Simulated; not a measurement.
Ti2Rh: the effect of functional

The system is Ti2Rh.

```
Rh Ti
1.0
    -1.52600    1.52600    4.90797
     1.52600   -1.52600    4.90797
     1.52600    1.52600   -4.90797
Rh Ti
1 2
Direct
  0.00000 0.00000 0.00000
  0.33842 0.33842 0.00000
  0.66158 0.66158 0.00000
```

The cell comes from a database or a generator and needn't be the stable form of this composition.

Alike in all runs:

| Property | Result |
| --- | --- |
| Program | unnamed code |
| Task | band structure |
| Potentials or basis | all-electron LAPW, scalar-relativistic |
| Basis error allowed | 0.002 eV/atom |
| k mesh | 12 × 12 × 12 |
| Occupations | fermi-dirac, width 0.05 eV |
| Spin | no spin polarisation |

One run gave: pressure -0.4 GPa; largest force 0.01 eV/Å. Which functional did it use?
A. PBEsol
B. r2SCAN
C. LDA

B.

| functional | cutoff | pressure (GPa) | largest force (eV/Å) |
| --- | --- | --- | --- |
| PBEsol | 247 eV (chosen from the basis error) | -4.3 | 0.01 |
| LDA | 247 eV (chosen from the basis error) | -9.3 | 0.05 |
| r2SCAN | 248 eV (chosen from the basis error) | -0.4 | 0.01 |

Wall-clock times with 3 atoms in the input: PBEsol band structure, 30 s; LDA band structure, 31 s; r2SCAN band structure, 33 s. They ran on 2 threads of Arm Neoverse V2. Each time covers all that its run computed. The hosts were shared, and the program was a development build.
